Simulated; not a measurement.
# C2H3ClInNO: single points with varied inputs, part 2 of 2

Gaussian basis; the settings change from run to run. Earlier steps stand in the parts before.

**7. BHLYP/def2-mTZVPP**

This run has density fitting with def2-universal-jkfit, D4 dispersion, relativity set to scalar, the search for lower states set to off.

in.yaml

```yaml
crystal:
  periodic: [false, false, false]
  atoms:
    - {symbol: C, position_ang: [-0.417306, -1.581370, 1.183782]}
    - {symbol: In, position_ang: [0.459563, -0.091664, -0.041265]}
    - {symbol: Cl, position_ang: [2.708929, 0.040716, -0.616803]}
    - {symbol: N, position_ang: [-0.583598, 1.436324, -0.875732]}
    - {symbol: C, position_ang: [-0.330423, 2.380846, -1.578903]}
    - {symbol: O, position_ang: [-0.157520, 3.314586, -2.257607]}
    - {symbol: H, position_ang: [-0.069680, -2.561928, 0.861227]}
    - {symbol: H, position_ang: [-1.501727, -1.521300, 1.109312]}
    - {symbol: H, position_ang: [-0.108247, -1.416209, 2.215998]}
basis:
  gaussian: {orbitals: def2-mTZVPP, fitting: {mean_field: def2-universal-jkfit}}
hamiltonian: {xc: {name: BHLYP}, dispersion: d4, pseudopotentials: {relativity: scalar}}
scf: {lower_state_search: off}
output: {forces: true}
```

On the command line:

```
$ dft run in.yaml --threads 4 --pin off --events-out ev --progress --plain --max-ram 10444MiB
```

Output, cut to the lines that bear on the results:

```text
Functional definition: BHLYP
  name "BHLYP"
  cite "Becke, J. Chem. Phys. 98, 1372 (1993) doi:10.1063/1.464304"
  cite "Becke, Phys. Rev. A 38, 3098 (1988) doi:10.1103/PhysRevA.38.3098"
  cite "Lee, Yang & Parr, Phys. Rev. B 37, 785 (1988) doi:10.1103/PhysRevB.37.785"
[...]
704 factors; integrals over basis functions are off by at most 8.8e-1 eV
[...]
mean field -23392.45492847 eV, -859.6568626457 hartree, gradient 5.5e-6 eV, S^2 0.000000; 0 other end points of the search recorded, 0 dependent functions left out
[...]
reference -23392.45513583 eV, -859.6568702661 hartree; 34, 34 occupied and 130, 130 virtual orbitals, 704 factors
Total energy: -23392.75061652 eV, -859.6677289812 hartree
Relativity: scalar
Atom 0 at    -0.417306    -1.581370     1.183782 Å, force    -0.124576    -0.247388     0.210601 eV/Å
Atom 1 at     0.459563    -0.091664    -0.041265 Å, force    -0.045988     0.004520     0.004676 eV/Å
Atom 2 at     2.708929     0.040716    -0.616803 Å, force     0.203216     0.008325    -0.049254 eV/Å
Atom 3 at    -0.583598     1.436324    -0.875732 Å, force     0.183536     0.987656    -0.718665 eV/Å
Atom 4 at    -0.330423     2.380846    -1.578903 Å, force    -0.142249    -0.042257     0.060059 eV/Å
Atom 5 at    -0.157520     3.314586    -2.257607 Å, force    -0.124611    -0.821708     0.590726 eV/Å
Atom 6 at    -0.069680    -2.561928     0.861227 Å, force    -0.111735     0.222327     0.103390 eV/Å
Atom 7 at    -1.501727    -1.521300     1.109312 Å, force     0.261803    -0.042120     0.038576 eV/Å
Atom 8 at    -0.108247    -1.416209     2.215998 Å, force    -0.099394    -0.069355    -0.240110 eV/Å
Dipole moment:    -0.360071    -0.768801     0.611601 e Å
Checks for a lower state left out: stability, starts, cluster_reference, orbital_swaps, neighbouring_geometries, increment
```

Wall time 1.4 s (4 threads of Intel Xeon Platinum 8488C, shared host).

Largest force 1.235 eV/Å, dipole 5.03 D.

**8. BHLYP/def2-TZVPP**

This run has D3(BJ) with three-body dispersion, relativity set to scalar, the search for lower states set to full.

in.yaml, as its differences from that of step 7:

```diff
@@ -13,5 +13,5 @@
 basis:
-  gaussian: {orbitals: def2-mTZVPP, fitting: {mean_field: def2-universal-jkfit}}
-hamiltonian: {xc: {name: BHLYP}, dispersion: d4, pseudopotentials: {relativity: scalar}}
-scf: {lower_state_search: off}
+  gaussian: {orbitals: def2-TZVPP}
+hamiltonian: {xc: {name: BHLYP}, dispersion: d3bjatm, pseudopotentials: {relativity: scalar}}
+scf: {lower_state_search: full}
 output: {forces: true}
```

The command is unchanged.

Output, cut to the lines that bear on the results:

```text
Functional definition: BHLYP
  name "BHLYP"
  cite "Becke, J. Chem. Phys. 98, 1372 (1993) doi:10.1063/1.464304"
  cite "Becke, Phys. Rev. A 38, 3098 (1988) doi:10.1103/PhysRevA.38.3098"
  cite "Lee, Yang & Parr, Phys. Rev. B 37, 785 (1988) doi:10.1103/PhysRevB.37.785"
[...]
1834 factors; their error is unknown
[...]
mean field -23392.98381144 eV, -859.6762987364 hartree, gradient 4.7e-5 eV, S^2 0.000000; 0 other end points of the search recorded, 0 dependent functions left out
[...]
reference -23392.98402142 eV, -859.6763064531 hartree; 34, 34 occupied and 224, 224 virtual orbitals, 1834 factors
Total energy: -23393.31363712 eV, -859.6884196067 hartree
Relativity: scalar
Atom 0 at    -0.417306    -1.581370     1.183782 Å, force    -0.132613    -0.236962     0.198375 eV/Å
Atom 1 at     0.459563    -0.091664    -0.041265 Å, force     0.000848     0.046399    -0.033219 eV/Å
Atom 2 at     2.708929     0.040716    -0.616803 Å, force     0.012742     0.000824    -0.002896 eV/Å
Atom 3 at    -0.583598     1.436324    -0.875732 Å, force     0.304585     0.885593    -0.673751 eV/Å
Atom 4 at    -0.330423     2.380846    -1.578903 Å, force    -0.154102     0.037784     0.007777 eV/Å
Atom 5 at    -0.157520     3.314586    -2.257607 Å, force    -0.137331    -0.926531     0.665437 eV/Å
Atom 6 at    -0.069680    -2.561928     0.861227 Å, force    -0.118333     0.289939     0.109296 eV/Å
Atom 7 at    -1.501727    -1.521300     1.109312 Å, force     0.328958    -0.033903     0.035188 eV/Å
Atom 8 at    -0.108247    -1.416209     2.215998 Å, force    -0.104755    -0.063144    -0.306207 eV/Å
Dipole moment:    -0.353260    -0.769011     0.609306 e Å
```

It took 5.5 s on 4 threads of Intel Xeon Platinum 8488C, shared host; peak memory 0.87 GiB.

Largest force 1.154 eV/Å, dipole 5.01 D.

**9. wB97X/def2-TZVP**

in.yaml, as its differences from that of step 8:

```diff
@@ -13,5 +13,4 @@
 basis:
-  gaussian: {orbitals: def2-TZVPP}
-hamiltonian: {xc: {name: BHLYP}, dispersion: d3bjatm, pseudopotentials: {relativity: scalar}}
-scf: {lower_state_search: full}
+  gaussian: {orbitals: def2-TZVP}
+hamiltonian: {xc: {name: wB97X}}
 output: {forces: true}
```

The command is unchanged.

Output, cut to the lines that bear on the results:

```text
Functional definition: wB97X
  name "wB97X"
  cite "Chai & Head-Gordon, J. Chem. Phys. 128, 084106 (2008) doi:10.1063/1.2834918"
  cite "Becke, J. Chem. Phys. 107, 8554 (1997) doi:10.1063/1.475007"
[...]
  # The coefficients of nought are those of the uniform gas.
[...]
      + exact_x_lr(omega)
[...]
      + integral(e_c_pw_opposite_spin*poly(b97_u_opposite, 1, cos1, cos2, cos3, cos4))
1498 factors; their error is unknown
322 factors; integrals over basis functions are off by at most 1.8e-5 eV
[...]
mean field -23360.83712126 eV, -858.4949296621 hartree, gradient 2.1e-5 eV, S^2 0.000000; 0 other end points of the search recorded, 0 dependent functions left out
[...]
reference -23360.83707766 eV, -858.4949280601 hartree; 34, 34 occupied and 195, 195 virtual orbitals, 1498 factors
Total energy: -23360.83707766 eV, -858.4949280601 hartree
Atom 0 at    -0.417306    -1.581370     1.183782 Å, force     0.049809     0.057516    -0.048008 eV/Å
Atom 1 at     0.459563    -0.091664    -0.041265 Å, force     0.021203    -0.035709     0.020451 eV/Å
Atom 2 at     2.708929     0.040716    -0.616803 Å, force    -0.062238    -0.006069     0.017790 eV/Å
Atom 3 at    -0.583598     1.436324    -0.875732 Å, force     0.092545     0.082055    -0.076249 eV/Å
Atom 4 at    -0.330423     2.380846    -1.578903 Å, force    -0.081520    -0.007378     0.023169 eV/Å
Atom 5 at    -0.157520     3.314586    -2.257607 Å, force     0.006211    -0.052879     0.034325 eV/Å
Atom 6 at    -0.069680    -2.561928     0.861227 Å, force    -0.030960     0.017891     0.034315 eV/Å
Atom 7 at    -1.501727    -1.521300     1.109312 Å, force     0.033914    -0.024504     0.021819 eV/Å
Atom 8 at    -0.108247    -1.416209     2.215998 Å, force    -0.028966    -0.030922    -0.027611 eV/Å
Dipole moment:    -0.348425    -0.742108     0.590008 e Å
```

It took 7.5 s on 4 threads of Intel Xeon Platinum 8488C, shared host; peak memory 0.85 GiB.

Largest force 0.145 eV/Å, dipole 4.85 D.

**10. CAM-B3LYP/def2-TZVPD**

Set apart from the defaults: finite nuclei, high accuracy, the search for lower states set to full.

in.yaml, as its differences from that of step 9:

```diff
@@ -13,4 +13,6 @@
 basis:
-  gaussian: {orbitals: def2-TZVP}
-hamiltonian: {xc: {name: wB97X}}
+  gaussian: {orbitals: def2-TZVPD, nuclear_model: gaussian}
+hamiltonian: {xc: {name: CAM-B3LYP}}
+accuracy: high
+scf: {lower_state_search: full}
 output: {forces: true}
```

The command is unchanged.

Output, cut to the lines that bear on the results:

```text
Functional definition: CAM-B3LYP
  name "CAM-B3LYP"
  cite "Yanai, Tew & Handy, Chem. Phys. Lett. 393, 51 (2004) doi:10.1016/j.cplett.2004.06.011"
  cite "Iikura, Tsuneda, Yanai & Hirao, J. Chem. Phys. 115, 3540 (2001) doi:10.1063/1.1383587"
  cite "Becke, Phys. Rev. A 38, 3098 (1988) doi:10.1103/PhysRevA.38.3098"
  cite "Lee, Yang & Parr, Phys. Rev. B 37, 785 (1988) doi:10.1103/PhysRevB.37.785"
  cite "Vosko, Wilk & Nusair, Can. J. Phys. 58, 1200 (1980) doi:10.1139/p80-159"
[...]
  # Exact exchange under (alpha + beta erf(omega r))/r, Becke's under what is left of 1/r.
[...]
4601 factors; integrals over basis functions are off by at most 2.7e-8 eV
885 factors; integrals over basis functions are off by at most 1.5e-9 eV
[...]
mean field -23358.74361163 eV, -858.4179946025 hartree, gradient 5.0e-8 eV, S^2 0.000000; 0 other end points of the search recorded, 0 dependent functions left out
[...]
Total energy: -23358.74363614 eV, -858.4179955032 hartree
Atom 0 at    -0.417306    -1.581370     1.183782 Å, force    -0.013385    -0.033361     0.026840 eV/Å
Atom 1 at     0.459563    -0.091664    -0.041265 Å, force    -0.056854    -0.022001     0.026337 eV/Å
Atom 2 at     2.708929     0.040716    -0.616803 Å, force     0.046448     0.000300    -0.009661 eV/Å
Atom 3 at    -0.583598     1.436324    -0.875732 Å, force     0.152339     0.278822    -0.224062 eV/Å
Atom 4 at    -0.330423     2.380846    -1.578903 Å, force    -0.134064    -0.116942     0.109785 eV/Å
Atom 5 at    -0.157520     3.314586    -2.257607 Å, force    -0.006039    -0.129576     0.089626 eV/Å
Atom 6 at    -0.069680    -2.561928     0.861227 Å, force    -0.036025     0.065719     0.036830 eV/Å
Atom 7 at    -1.501727    -1.521300     1.109312 Å, force     0.079951    -0.016760     0.016418 eV/Å
Atom 8 at    -0.108247    -1.416209     2.215998 Å, force    -0.032371    -0.026202    -0.072112 eV/Å
Dipole moment:    -0.357005    -0.757698     0.602397 e Å
```

Wall time 28 s (4 threads of Intel Xeon Platinum 8488C, shared host); peak memory 2.8 GiB.

Largest force 0.389 eV/Å, dipole 4.96 D.

**11. All runs side by side**

```
               level  charge  multiplicity               geometry  functions  energy (eV)   time
   B2PLYP/def2-TZVPD       0             1  relaxed, point charge        280   -23348.597   65 s
      HF/def2-mTZVPP       0             1                relaxed        164   -23321.143  1.1 s
       wB97/def2-SVP       1             2                relaxed        115   -23339.519   27 s
  SVWN5/ANO-RCC-VTZP       0             1                relaxed        264  -178012.175   91 s
  revPBE/def2-mTZVPP       0             1   shaken, point charge        164   -23352.556  7.5 s
   BHLYP/def2-mTZVPP       0             1                relaxed        164   -23392.751  1.4 s
    BHLYP/def2-TZVPP       0             1                relaxed        258   -23393.314  5.5 s
     wB97X/def2-TZVP       0             1                relaxed        229   -23360.837  7.5 s
CAM-B3LYP/def2-TZVPD       0             1                relaxed        280   -23358.744   28 s
```

**12. Outcome**

This closing draws on all 2 parts.

| quantity | value |
| --- | --- |
| runs | 9 |
| quickest | HF/def2-mTZVPP, 1.1 s |
| slowest | SVWN5/ANO-RCC-VTZP, 91 s |
| spread of total energies, same state and geometry | 154691.0 eV |
| dipole, same state and geometry | 4.85 to 5.03 D |

In words: Run time spans a factor of 86, from HF/def2-mTZVPP to SVWN5/ANO-RCC-VTZP. The jobs differ in tasks and options as well as level. Total energies at one charge and spin differ by 154691 eV between levels, so only differences within one level mean anything. Some of these runs are scalar-relativistic and others not, which shifts the totals of all-electron atoms past neon by several eV an atom and more; core potentials, where a basis has them, take the core out of the total altogether. At the PBE0-D4/def2-TZVP geometry and in the same state, the sound runs without point charges leave forces up to 1.24 eV/Å (BHLYP/def2-mTZVPP). At that geometry and state the dipole changes by 4 % between the lowest and highest value.
